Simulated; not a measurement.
# Ti3Al: single points about a listed cell

How do energy, forces, pressure and gap of Ti3Al change under swapped elements, distortions that keep the symmetry, other functionals? Each case is one self-consistent run.

Computed with an electronic-structure code (DFT PBE, scalar-relativistic, plane waves, PAW, unless a step's input says otherwise).

## 1. The system as given

It takes space group P-6m2 (No. 187, hexagonal). The conventional cell has a = 2.928 Å, b = 2.928 Å, c = 9.226 Å, α = 90.00°, β = 90.00°, γ = 120.00°. Ti (site symmetry -6m2) has 12 Ti at 2.86 to 2.93 Å as nearest neighbours. Ti (site symmetry 3m) has 9 Ti at 2.86 to 2.93 Å and 3 Al at 2.86 Å as nearest neighbours. Al (site symmetry -6m2) has 6 Ti at 2.86 Å and 6 Al at 2.93 Å as nearest neighbours.

Structure file:

```
Ti Al
1.0
     2.92754    0.00000    0.00000
    -1.46377    2.53533    0.00000
     0.00000    0.00000    9.22636
Ti Al
3 1
Direct
  0.66667 0.33333 0.00000
  0.33333 0.66667 0.75059
  0.33333 0.66667 0.24941
  0.66667 0.33333 0.50000
```

The structure comes from the Materials Project (structure only).

## 2. Functional and cell changed: r2SCAN

What differs from the listed cell: strain xx, yy, zz, yz, xz, xy = +1.4, +1.4, +1.4, +0.0, +0.0, +0.0 %.

input.yaml reads:

```yaml
crystal:
  lattice:
    - [2.9697866572, 0.0, 0.0]
    - [-1.4848933285, 2.571910689, 0.0]
    - [0.0, 0.0, 9.3594984037]
  atoms:
    - { symbol: Ti, position: [0.66666667, 0.33333333, 0.0] }
    - { symbol: Ti, position: [0.33333333, 0.66666667, 0.750594] }
    - { symbol: Ti, position: [0.33333333, 0.66666667, 0.249406] }
    - { symbol: Al, position: [0.66666667, 0.33333333, 0.5] }
basis:
  ecutwfc: 500
kpoints:
  mp_grid: { grid: [18, 18, 6] }
hamiltonian:
  xc: r2scan
scf:
  occupations: { method: gaussian, width: 0.1 }
output:
  forces: true
  stress: true
  eigenvalues: true
  write_density: true
  write_potential: true
  elf: true
  volumetric_format: npy
```

On the command line:

```bash
> dft run input.yaml --threads 1 --pin off --max-ram 1331MiB --backend cpu --events-out ev --progress --plain --runs-dir out
```

Output:

```text
Warning: RAYON_NUM_THREADS=1 ignored (pool sized by the plan → 1); use --threads N
Engine: dft, x86_64-unknown-linux-gnu
Pseudopotentials: kind: paw
Pseudopotential: Ti, paw, valence charge 12, recommended cutoff 500 eV (meta_gga), Ti.paw
Pseudopotential: Al, paw, valence charge 3, recommended cutoff 500 eV (meta_gga), Al.paw
Functional definition: r2SCAN
  parameter k0 = 0.174
  parameter k1 = 0.065
  parameter a1 = 4.9479
  exchange = r2scan_x(k0 = k0, k1 = k1, a1 = a1)
  correlation = r2scan_c
Crystal: 4 atoms, lattice volume = 71.488 Å³
Basis set: ecut = 500 eV, 1847 PW (Γ), exchange–correlation on 96×96×288 points (64 copies of the dense FFT grid, shifted against one another)
Bands: 24, of which v1, the nominal top of the filled ones, is band 20 counted from 1 (19 counted from 0)
Symmetry: 12 space group operations
Space group: P-6m2 (ITA 187), of the structure as read, at distance tolerance 4.2e-5 Å
k-points: 148 of 1944 (time reversal used)
Non-local potential: Ti, projectors of the file, l = 0: 3, l = 1: 2, l = 2: 3, l = 3: 1
Non-local potential: Al, projectors of the file, l = 0: 2, l = 1: 2, l = 2: 1
PAW form: soft (Blöchl's): semilocal exchange-correlation on the pseudo side does not see the compensation charge
PAW frozen core: Ti, regenerated for the run's functional (the file was generated under x = pbe(κ = 0.804, μ = 0.2195149727645171), c = pbe(β = 0.06672455060314922))
PAW frozen core: Al, regenerated for the run's functional (the file was generated under x = pbe(κ = 0.804, μ = 0.2195149727645171), c = pbe(β = 0.06672455060314922))
PAW one-centre angular grid: Ti, 590 points (default); XC on 160 Gauss nodes
PAW one-centre angular grid: Al, 302 points (default); XC on 160 Gauss nodes
Initial density: superposition of atomic densities (neutral atoms: chi_scale 0, normalization atom), corrected by the library's trained network
Initial wavefunctions: pseudopotential atomic-orbital guess
Functional: x = r2scan, c = r2scan; τ floored in thin density (d = 2e-4 eV/Å³)
SCF iter   1: F=—  HF=-8054.001345 eV  |F-HF|=—  |Δ(HF+E_count)|=         —  Δρ=1.69e-2  dr2=3.45e-1  dr2_τ=2.55e-2  ethr=1.77e-3  ⟨swp⟩=5.2  Hψ=15174  notcnv=0
preconditioner: auto → Kerker (q_TF=auto, 2.466 Å⁻¹)  [metal: Δε(μ)=0.009 eV  Ē_g=3.167 eV  σ=0.100 eV  W_gap=0.05  n_scr=12 (ndim 8)  ℏωp=17.0 eV  f_vac=0.000  D(μ)=3.25/eV (n_scr^D=38)]
SCF iter   2: F=—  HF=-8054.035383 eV  |F-HF|=—  |Δ(HF+E_count)|=   3.40e-2  Δρ=6.78e-3  dr2=5.19e-2  dr2_τ=4.04e-3  ethr=8.84e-4  ⟨swp⟩=2.9  Hψ=7658  notcnv=0  defer=35
SCF iter   3: F=—  HF=-8054.037532 eV  |F-HF|=—  |Δ(HF+E_count)|=   2.15e-3  Δρ=6.44e-3  dr2=8.48e-2  dr2_τ=2.82e-3  ethr=1.33e-4  ⟨swp⟩=2.0  Hψ=4994  notcnv=0  defer=35
SCF iter   4: F=—  HF=-8054.034272 eV  |F-HF|=—  |Δ(HF+E_count)|=   3.26e-3  Δρ=2.20e-3  dr2=2.87e-3  dr2_τ=2.11e-4  ethr=1.33e-4  ⟨swp⟩=2.0  Hψ=4650  notcnv=0  defer=35
SCF iter   5: F=—  HF=-8054.035367 eV  |F-HF|=—  |Δ(HF+E_count)|=   1.10e-3  Δρ=4.41e-4  dr2=2.09e-4  dr2_τ=4.01e-6  ethr=7.37e-6  ⟨swp⟩=2.8  Hψ=5789  notcnv=0  defer=35
SCF iter   6: F=—  HF=-8054.035368 eV  |F-HF|=—  |Δ(HF+E_count)|=   1.39e-6  Δρ=7.92e-5  dr2=4.71e-6  dr2_τ=3.08e-7  ethr=5.35e-7  ⟨swp⟩=2.1  Hψ=4298  notcnv=0  defer=35
SCF iter   7: F=—  HF=-8054.035372 eV  |F-HF|=—  |Δ(HF+E_count)|=   3.28e-6  Δρ=1.50e-5  dr2=1.60e-7  dr2_τ=8.26e-9  ethr=1.21e-8  ⟨swp⟩=2.1  Hψ=4715  notcnv=0  defer=34
SCF iter   8: F=—  HF=-8054.035372 eV  |F-HF|=—  |Δ(HF+E_count)|=   1.78e-8  Δρ=7.34e-6  dr2=1.24e-7  dr2_τ=1.92e-9  ethr=2.56e-10  ⟨swp⟩=8.1  Hψ=18883  notcnv=0
SCF iter   9: F=-8054.035372 eV  HF=-8054.035372 eV  |F-HF|=5.77e-10  |Δ(HF+E_count)|=   6.19e-9  Δρ=9.94e-7  dr2=1.06e-9  dr2_τ=4.21e-11  ethr=2.56e-10  ⟨swp⟩=6.4  Hψ=17049  notcnv=0
SCF 1 converged in 9 iterations: F = -8054.035372 eV  dr2 = 1.06e-9
SCF converged after 9 iterations
Free energy (F): -8054.035372 eV
Harris-Foulkes:  -8054.035372 eV  (|F-HF|=5.77e-10)
Internal energy: -8054.018516 eV  (E = F + TS)
E sigma→0 (E₀):  -8054.026944 eV
Entropy (-TS):   -0.016856 eV (-4.214 meV/atom)
Fermi energy:    11.230912 eV
--- Per-component energies (eV) ---
  E_band       = -566.857774
  E_kinetic    = 835.393209
  E_local      = -3564.731009  (includes V_loc(G=0)·N_el)
  E_nonlocal   = 30.864437
  E_hartree    = 1536.239111
  E_xc         = -313.848105
  E_vxc        = -427.085963  (∫ρ·V_xc dr)
  E_paw        = -3642.389160  (= ΣΔE_a)
  E_vpaw       = -542.187585  (= ΣTr[D̂ρ^β])
  E_aug_tail   = 0.000273  (compensation charges beyond the density's cutoff)
  E_vtau       = 28.410879  (kinetic-family band-sum trace: ∫τ·v_τ [+ j·A + Jᵃ·Aᵃ] dr)
  E_ewald      = -2934.726793
  E_core_change = -0.820479  (= ΣΔE_core)
  E_smearing   = -0.016856  (= −TS)
  E_closure    = 0.000000  (closes the sum)
  Σ components = -8054.035372   (vs F -8054.035372, Δ=0.00e0)
--- Forces (eV/Å), atoms counted from 1 ---
  atom   1  Ti     0.00000000     0.00000000     0.00000000
  atom   2  Ti     0.00000000    -0.00000000     0.01051968
  atom   3  Ti     0.00000000    -0.00000000    -0.01051968
  atom   4  Al    -0.00000000    -0.00000000     0.00000000
  max |Σ_I F_I| component: 2.17e-16 eV/Å
--- Stress (GPa, compression-positive) ---
       -5.156158       0.000000       0.000000
       -0.000000      -5.156158       0.000000
        0.000000       0.000000      -5.682247
  P = ⅓ Tr σ = -5.3315 GPa (-53.315 kbar)
--- Band table (eV; the first three rows and the last of 148) ---
  k-point 0: bands = ["-47.9965", "-47.9489", "-47.9039", "-23.4261", "-23.1970", "-22.9437", "-22.9086", "-22.9086", "-22.8655", "-22.8655", "-22.8376", "-22.8376", "2.4548", "5.8227", "6.1093", "8.6920", "10.3123", "11.5718", "11.9865", "12.1246", "12.1246", "12.2125", "12.2125", "12.5106"]
  k-point 1: bands = ["-47.9965", "-47.9489", "-47.9039", "-23.4263", "-23.1965", "-22.9439", "-22.9086", "-22.9086", "-22.8655", "-22.8655", "-22.8376", "-22.8376", "2.4649", "5.5009", "6.5342", "8.5809", "10.2624", "11.5672", "11.9999", "12.1254", "12.1254", "12.2106", "12.2106", "12.5128"]
  k-point 2: bands = ["-47.9965", "-47.9489", "-47.9038", "-23.4268", "-23.1955", "-22.9444", "-22.9086", "-22.9086", "-22.8655", "-22.8655", "-22.8376", "-22.8376", "2.4858", "5.2153", "7.1234", "8.2536", "10.1756", "11.5584", "12.0238", "12.1271", "12.1271", "12.2069", "12.2069", "12.5173"]
  k-point 147: bands = ["-47.8784", "-47.8756", "-47.8756", "-23.2991", "-23.2839", "-23.2474", "-23.1670", "-23.1613", "-23.1198", "-23.0888", "-23.0010", "-22.9865", "9.1335", "9.2100", "9.4482", "9.8795", "9.9613", "9.9785", "10.2146", "10.5990", "11.1712", "11.2671", "11.2674", "13.0359"]
```

Wall time 92 s (1 thread of an x86-64 CPU, shared host); peak memory 0.65 GiB.

Density in a lattice plane of the grid's cell (edges 2.97 and 9.36 Å, at 0.333 of the third edge), which holds Ti and Al.

Values in e/Å³, 12 rows by 6 columns:
```
 0.20  0.18  0.20  0.54  1.33  0.54
 0.19  0.21  0.19  0.20  0.21  0.20
 0.36  0.68  0.36  0.22  0.22  0.22
 0.18  0.20  0.18  0.20  0.22  0.20
 0.19  0.16  0.19  0.22  0.21  0.22
 0.19  0.17  0.19  0.09  0.06  0.10
 0.19  0.16  0.19  0.22  0.21  0.22
 0.18  0.20  0.18  0.20  0.22  0.20
 0.36  0.68  0.36  0.22  0.22  0.22
 0.19  0.21  0.19  0.20  0.21  0.20
 0.20  0.18  0.20  0.54  1.33  0.54
 0.36  0.19  0.36  5.49 10.17  5.48
```
Columns run along the first of these edges and rows up along the second, over one cell in 6 and 12 even steps from the bottom left corner. Atoms in the plane (fractional): Ti at (0.67, 0.00), Al at (0.67, 0.50).

ELF in the same plane.

Ten even steps from '0' (0.05) to '9' (0.80):
```
04216775
25511221
21135554
00015983
13214872
01014873
21148996
65579998
76662004
66640100
76662004
65579998
21148996
01014873
13214872
00015983
21135554
25511221
04216775
12137017
```
Columns run along the first of these edges and rows up along the second, over one cell in 8 and 20 even steps from the bottom left corner. Atoms in the plane (fractional): Ti at (0.67, 0.00), Al at (0.67, 0.50).

Both are smooth fields of the valence electrons: close to the nuclei they are not physical.

The highest ELF values outside the cores: 0.85 beside Al, off the lines to its neighbours, 1.1 Å from Al; 0.79 between the atoms, 2.1 Å from Ti.

## 3. Substitution of an element, cell strained: Al → Ga, first probe

The change: Ga takes all sites of Al, and lengths are scaled by 1.001 as a first guess of the size; strain xx, yy, zz, yz, xz, xy = +1.1, +1.1, -4.9, +0.0, +0.0, +0.0 %; atoms moved by 0.15 Å root mean square, at most 0.21 Å.

input.yaml reads:

```yaml
crystal:
  lattice:
    - [2.9619966963, 0.0, 0.0]
    - [-1.4809983481, 2.5651643849, 0.0]
    - [0.0, 0.0, 8.7808133953]
  atoms:
    - { symbol: Ti, position: [0.66666667, 0.33333333, 0.0] }
    - { symbol: Ti, position: [0.33333333, 0.66666667, 0.7276020521] }
    - { symbol: Ti, position: [0.33333333, 0.66666667, 0.2723979479] }
    - { symbol: Ga, position: [0.66666667, 0.33333333, 0.5] }
basis:
  ecutwfc: 420
kpoints:
  mp_grid: { grid: [9, 9, 2] }
hamiltonian:
  xc: pbe
scf:
  occupations: { method: gaussian, width: 0.1 }
output:
  forces: true
  stress: true
  eigenvalues: true
```

On the command line:

```bash
> dft run input.yaml --threads 1 --pin off --max-ram 1331MiB --backend cpu --events-out ev --progress --plain --runs-dir out
```

Output, shortened:

```text
[...]
SCF converged after 7 iterations
Free energy (F): -11282.230774 eV
[...]
E sigma→0 (E₀):  -11282.220556 eV
Entropy (-TS):   -0.020434 eV (-5.109 meV/atom)
Fermi energy:    13.123847 eV
[...]
--- Forces (eV/Å), atoms counted from 1 ---
  atom   1  Ti    -0.00000000     0.00000000     0.00000000
  atom   2  Ti    -0.00000000    -0.00000000     1.67987296
  atom   3  Ti    -0.00000000     0.00000000    -1.67987296
  atom   4  Ga    -0.00000000    -0.00000000     0.00000000
[...]
--- Stress (GPa, compression-positive) ---
        2.558348       0.000000       0.000000
        0.000000       2.558348       0.000000
        0.000000       0.000000      10.640683
  P = ⅓ Tr σ = 5.2525 GPa (52.525 kbar)
--- Band table (eV; the first three rows and the last of 24) ---
[...]
```

Wall time 6.7 s (1 thread of an x86-64 CPU, shared host); peak memory 0.35 GiB.

[end of part 1 of 2]
